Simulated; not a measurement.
# TiO2: magnetic states

This session on TiO2 sets out to find which magnetic order is lowest.

Method: DFT LDA, scalar-relativistic, plane waves, PAW for the base; runs at other levels say so in their headings and inputs.

1 further run of the same task is left out (set aside as unsound or not needed). Runs told in other sessions of the task aren't counted.

## 1. The starting structure

The structure is monoclinic, space group C2/c (No. 15). Conventional cell: a = 5.412 Å, b = 5.413 Å, c = 5.472 Å, α = 90.00°, β = 118.77°, γ = 90.00°. Ti (site symmetry 2) is surrounded by 6 O at 1.93 to 2.00 Å. Around O (site symmetry 1) lie 3 Ti at 1.93 to 2.00 Å.

Cell or atoms stand a little off a more symmetric structure (I4_1/amd at a tolerance of 0.3 Å), so results at this geometry aren't those of that ideal crystal.

Structure file:

```xyz
6
Lattice="2.7060 -2.7067 0.0000 2.7060 2.7067 0.0000 -2.6335 0.0000 4.7966" Properties=species:S:1:pos:R:3 pbc="T T T"
Ti    2.0477    1.9807    1.1992
Ti    0.7309   -1.9807    3.5975
O    -0.6205   -0.6563    3.2001
O     3.3990    0.6563    1.5966
O     2.0823   -0.6563    3.9949
O     0.6963    0.6563    0.8018
```

The structure comes from the Materials Project (structure only); it is used as listed.

## 2. The base input

The input, input.yaml:

```yaml
crystal:
  lattice:
    - [2.706034, -2.706655, 0.0]
    - [2.706034, 2.706655, 0.0]
    - [-2.633531, 0.0, 4.796637]
  atoms:
    - { symbol: Ti, position: [0.13411, 0.86589, 0.25] }
    - { symbol: Ti, position: [0.86589, 0.13411, 0.75] }
    - { symbol: O, position: [0.331221, 0.088755, 0.667149] }
    - { symbol: O, position: [0.668779, 0.911245, 0.332851] }
    - { symbol: O, position: [0.911245, 0.668779, 0.832851] }
    - { symbol: O, position: [0.088755, 0.331221, 0.167149] }
basis:
  ecutwfc: 420
kpoints:
  mp_grid: { grid: [8, 8, 6] }
hamiltonian:
  xc: lda
scf:
  occupations: { method: gaussian, width: 0.02 }
output:
  forces: true
  stress: true
  eigenvalues: true
  populations: true
  write_density: true
  write_potential: true
  elf: true
  volumetric_format: npy
```

Its results, from an earlier run: -1188.3797 eV/atom at zero smearing, pressure -12.95 GPa, largest force 0.346 eV/Å, gap on the mesh 1.97 eV, in 7 SCF cycles and 25 s.

## 3. Start: large parallel starting moments

input.yaml, as its differences from that of step 2:

```diff
@@ -6,4 +6,4 @@
   atoms:
-    - { symbol: Ti, position: [0.13411, 0.86589, 0.25] }
-    - { symbol: Ti, position: [0.86589, 0.13411, 0.75] }
+    - { symbol: Ti, position: [0.13411, 0.86589, 0.25], spin: 2.5 }
+    - { symbol: Ti, position: [0.86589, 0.13411, 0.75], spin: 2.5 }
     - { symbol: O, position: [0.331221, 0.088755, 0.667149] }
@@ -25,5 +25,3 @@
   populations: true
-  write_density: true
-  write_potential: true
-  elf: true
-  volumetric_format: npy
+magnetization:
+  spin_polarized: true
```

The run is started by

```sh
$ dft run input.yaml --threads 1 --pin off --max-ram 2560MiB --backend cpu --events-out ev --progress --plain --runs-dir out
```

What it wrote, shortened:

```text
Warning: where an SCF of this run starts from atoms to list the orders of its open shells, Ti (sites 0, 1, from 0) starts with 2.00 μB on its 3d shell, in the place of the 2.50 μB that the deck gives it: its open shells can hold no more by Hund's first rule. To start from spheres of the [...]
Warning: RAYON_NUM_THREADS=1 ignored (pool sized by the plan → 1); use --threads N
[...]
Pseudopotentials: kind: paw
Pseudopotential: Ti, paw, valence charge 12, recommended cutoff 420 eV (normal), Ti.paw
Pseudopotential: O, paw, valence charge 6, recommended cutoff 420 eV (normal), O.paw
Functional definition: SPW92
[...]
Crystal: 6 atoms, lattice volume = 70.264 Å³
Basis set: ecut = 420 eV, 1363 PW (Γ)
Bands: 33, of which v1, the nominal top of the filled ones, is band 24 counted from 1 (23 counted from 0)
Symmetry: 4 space group operations
Space group: C2/c (ITA 15), of the structure as read, at distance tolerance 4.1e-5 Å
[...]
WARN: the starting moments were not kept: the SCF closed with an absolute magnetisation of 1.2e-6 μB, where they sum to 5 μB in size (2 sites). That is at most 0.1 of that sum. Measured as dr2_m measures the in/out step, that magnetisation stands 2.5e-13 eV from none, at or under the [...]
Free energy (F): -7130.278201 eV
[...]
E sigma→0 (E₀):  -7130.278201 eV
Fermi energy:    7.520484 eV
[...]
--- Forces (eV/Å), atoms counted from 1 ---
  atom   1  Ti     0.00000000     0.04659538     0.00000000
  atom   2  Ti     0.00000000    -0.04659538     0.00000000
  atom   3  O      0.02368312    -0.05787189    -0.34075503
  atom   4  O     -0.02368312     0.05787189     0.34075503
  atom   5  O     -0.02368312    -0.05787189     0.34075503
  atom   6  O      0.02368312     0.05787189    -0.34075503
[...]
--- Stress (GPa, compression-positive) ---
      -13.017676       0.000000      -0.488393
        0.000000     -13.048187       0.000000
       -0.488393       0.000000     -12.780421
  P = ⅓ Tr σ = -12.9488 GPa (-129.488 kbar)
--- Band table (eV; the first three rows and the last of 228) ---
[...]
--- Löwdin populations: 6 sites ---
  site symbol       q [e]    m [muB]
     0     Ti     10.6764    -0.0000
     1     Ti     10.6764    -0.0000
     2      O      6.6195     0.0000
     3      O      6.6195     0.0000
     4      O      6.6195     0.0000
     5      O      6.6195     0.0000
  spilling = 0.003520 (of n_electrons = 48.000000)
```

It took 56 s on 1 thread of Intel Xeon at 2.50GHz (Skylake/Cascade Lake), shared host; peak memory 0.64 GiB.

Result: -1188.3797 eV/atom at zero smearing, pressure -12.95 GPa, largest force 0.346 eV/Å and a gap of 1.97 eV on the mesh. The moments have vanished. The log warns that the starting moments were lost.

## 4. Magnetic start: antiferromagnetic in the cell, signs +-

input.yaml, as its differences from that of step 3:

```diff
@@ -6,4 +6,4 @@
   atoms:
-    - { symbol: Ti, position: [0.13411, 0.86589, 0.25], spin: 2.5 }
-    - { symbol: Ti, position: [0.86589, 0.13411, 0.75], spin: 2.5 }
+    - { symbol: Ti, position: [0.13411, 0.86589, 0.25], spin: 1.0 }
+    - { symbol: Ti, position: [0.86589, 0.13411, 0.75], spin: -1.0 }
     - { symbol: O, position: [0.331221, 0.088755, 0.667149] }
@@ -25,2 +25,6 @@
   populations: true
+  write_density: true
+  write_potential: true
+  elf: true
+  volumetric_format: npy
 magnetization:
```

The run is started by

```sh
$ dft run input.yaml --threads 1 --pin off --max-ram 2560MiB --backend cpu --events-out ev --progress --plain --runs-dir out
```

What it wrote, shortened:

```text
Warning: RAYON_NUM_THREADS=1 ignored (pool sized by the plan → 1); use --threads N
[...]
Pseudopotentials: kind: paw
Pseudopotential: Ti, paw, valence charge 12, recommended cutoff 420 eV (normal), Ti.paw
Pseudopotential: O, paw, valence charge 6, recommended cutoff 420 eV (normal), O.paw
Functional definition: SPW92
[...]
Crystal: 6 atoms, lattice volume = 70.264 Å³
Basis set: ecut = 420 eV, 1363 PW (Γ)
Bands: 31, of which v1, the nominal top of the filled ones, is band 24 counted from 1 (23 counted from 0)
Symmetry: 2 space group operations
[...]
WARN: the starting moments were not kept: the SCF closed with an absolute magnetisation of 1.3e-6 μB, where they sum to 2 μB in size (2 sites). That is at most 0.1 of that sum. Measured as dr2_m measures the in/out step, that magnetisation stands 5.3e-13 eV from none, at or under the [...]
  atom   6  O      0.02368432     0.05787285    -0.34075094
[...]
--- Stress (GPa, compression-positive) ---
      -13.017463       0.000000      -0.488406
        0.000000     -13.047972       0.000000
       -0.488406       0.000000     -12.780257
  P = ⅓ Tr σ = -12.9486 GPa (-129.486 kbar)
--- Band table (eV; the first three rows and the last of 228) ---
[...]
--- Löwdin populations: 6 sites ---
  site symbol       q [e]    m [muB]
     0     Ti     10.6764     0.0000
     1     Ti     10.6764    -0.0000
     2      O      6.6195    -0.0000
     3      O      6.6195     0.0000
     4      O      6.6195    -0.0000
     5      O      6.6195     0.0000
  spilling = 0.003520 (of n_electrons = 48.000000)
```

Wall time 5.2 min (1 thread of Intel Xeon at 2.50GHz (Skylake/Cascade Lake), shared host); peak memory 0.77 GiB.

Site by site:

```tsv
atom	Löwdin electrons
Ti1	10.68
Ti2	10.68
O3	6.62
O4	6.62
O5	6.62
O6	6.62
```

The Löwdin counts miss 0.17 of the 48 electrons, which the atomic orbitals do not span, so they are no charges.

The maps below are laid out on this run's own conventional cell (a, b, c = 5.412, 5.413, 5.472 Å).

Density in a lattice plane of the grid's cell (edges 5.41 and 5.47 Å, at 0.121 of the third edge), which holds Ti and O.

Ten even steps from ' ' (0.02 e/Å³) to '@' (9.86 e/Å³):
```
                                                
  ......                                        
==++==::                                      ::
%%%%**--..                                  --**
@@@@**::                                  ::**@@
%%**--                                  ..--**%%
==::                                      ::==++
                                          ......
                                                
                                                
                                      ..::::..  
                                  ..::==++--..  
                                ..--++##**--..  
          ........              ..==****==::    
        ..--==--..              ..--==--..      
      ::==****==..              ........        
    ..--**##++--..                              
    ..--++==::..                                
    ..::::..                                    
                                                
```
Columns run along the first of these edges and rows up along the second, over one cell in 24 and 20 even steps from the bottom left corner. Atoms in the plane (fractional): Ti at (1.00, 0.75), O at (0.79, 0.33), O at (0.21, 0.17).

ELF in the same plane.

Values, 12 rows by 12 columns:
```
0.19 0.34 0.16 0.05 0.08 0.06 0.02 0.01 0.03 0.09 0.10 0.06
0.56 0.61 0.34 0.06 0.08 0.04 0.01 0.01 0.05 0.12 0.08 0.36
0.01 0.57 0.20 0.08 0.06 0.02 0.01 0.02 0.06 0.08 0.20 0.57
0.56 0.36 0.08 0.12 0.05 0.01 0.01 0.04 0.08 0.06 0.34 0.61
0.19 0.06 0.10 0.09 0.03 0.01 0.02 0.06 0.08 0.05 0.16 0.34
0.34 0.09 0.05 0.03 0.03 0.03 0.02 0.05 0.11 0.41 0.62 0.59
0.53 0.08 0.06 0.22 0.36 0.22 0.05 0.10 0.57 0.80 0.73 0.81
0.28 0.09 0.50 0.76 0.76 0.49 0.07 0.31 0.80 0.51 0.54 0.80
0.06 0.50 0.83 0.76 0.83 0.49 0.07 0.49 0.83 0.76 0.83 0.50
0.28 0.80 0.54 0.51 0.80 0.31 0.07 0.49 0.76 0.76 0.50 0.09
0.53 0.81 0.73 0.80 0.57 0.10 0.05 0.22 0.36 0.22 0.06 0.08
0.34 0.59 0.62 0.41 0.11 0.05 0.02 0.03 0.03 0.03 0.05 0.09
```
Columns run along the first of these edges and rows up along the second, over one cell in 12 and 12 even steps from the bottom left corner. Atoms in the plane (fractional): Ti at (1.00, 0.75), O at (0.79, 0.33), O at (0.21, 0.17).

Both are smooth fields of the valence electrons: close to the nuclei they are not physical.

The highest ELF values outside the cores: 0.84 in the shell around O, 0.6 Å from O.

Read-out: -1188.3797 eV/atom at zero smearing, pressure -12.95 GPa, largest force 0.346 eV/Å and a gap of 1.97 eV on the mesh. The moments have vanished. The log warns that the starting moments were lost.

## 5. The magnetic starts in order of energy

All runs keep the base geometry. Signs run over the atoms with starting moments. Energies are extrapolated to zero smearing. Site moments are spin moments in atom-centred spheres that scale with the neighbour distance.

```tsv
start	ends	energy above the lowest (meV/atom)	site moments (μB)	gap on the mesh (eV)	pressure (GPa)	CPU time
no spin	non-magnetic (imposed)	0.00	none	1.97	-12.9	25 s
large parallel starting moments	non-magnetic	0.00	none over 0.05	1.97	-12.9	56 s
antiferromagnetic in the cell, signs +-	non-magnetic	0.00	none over 0.05	1.97	-12.9	5.2 min
```

(Continued in part 2 of 3.)
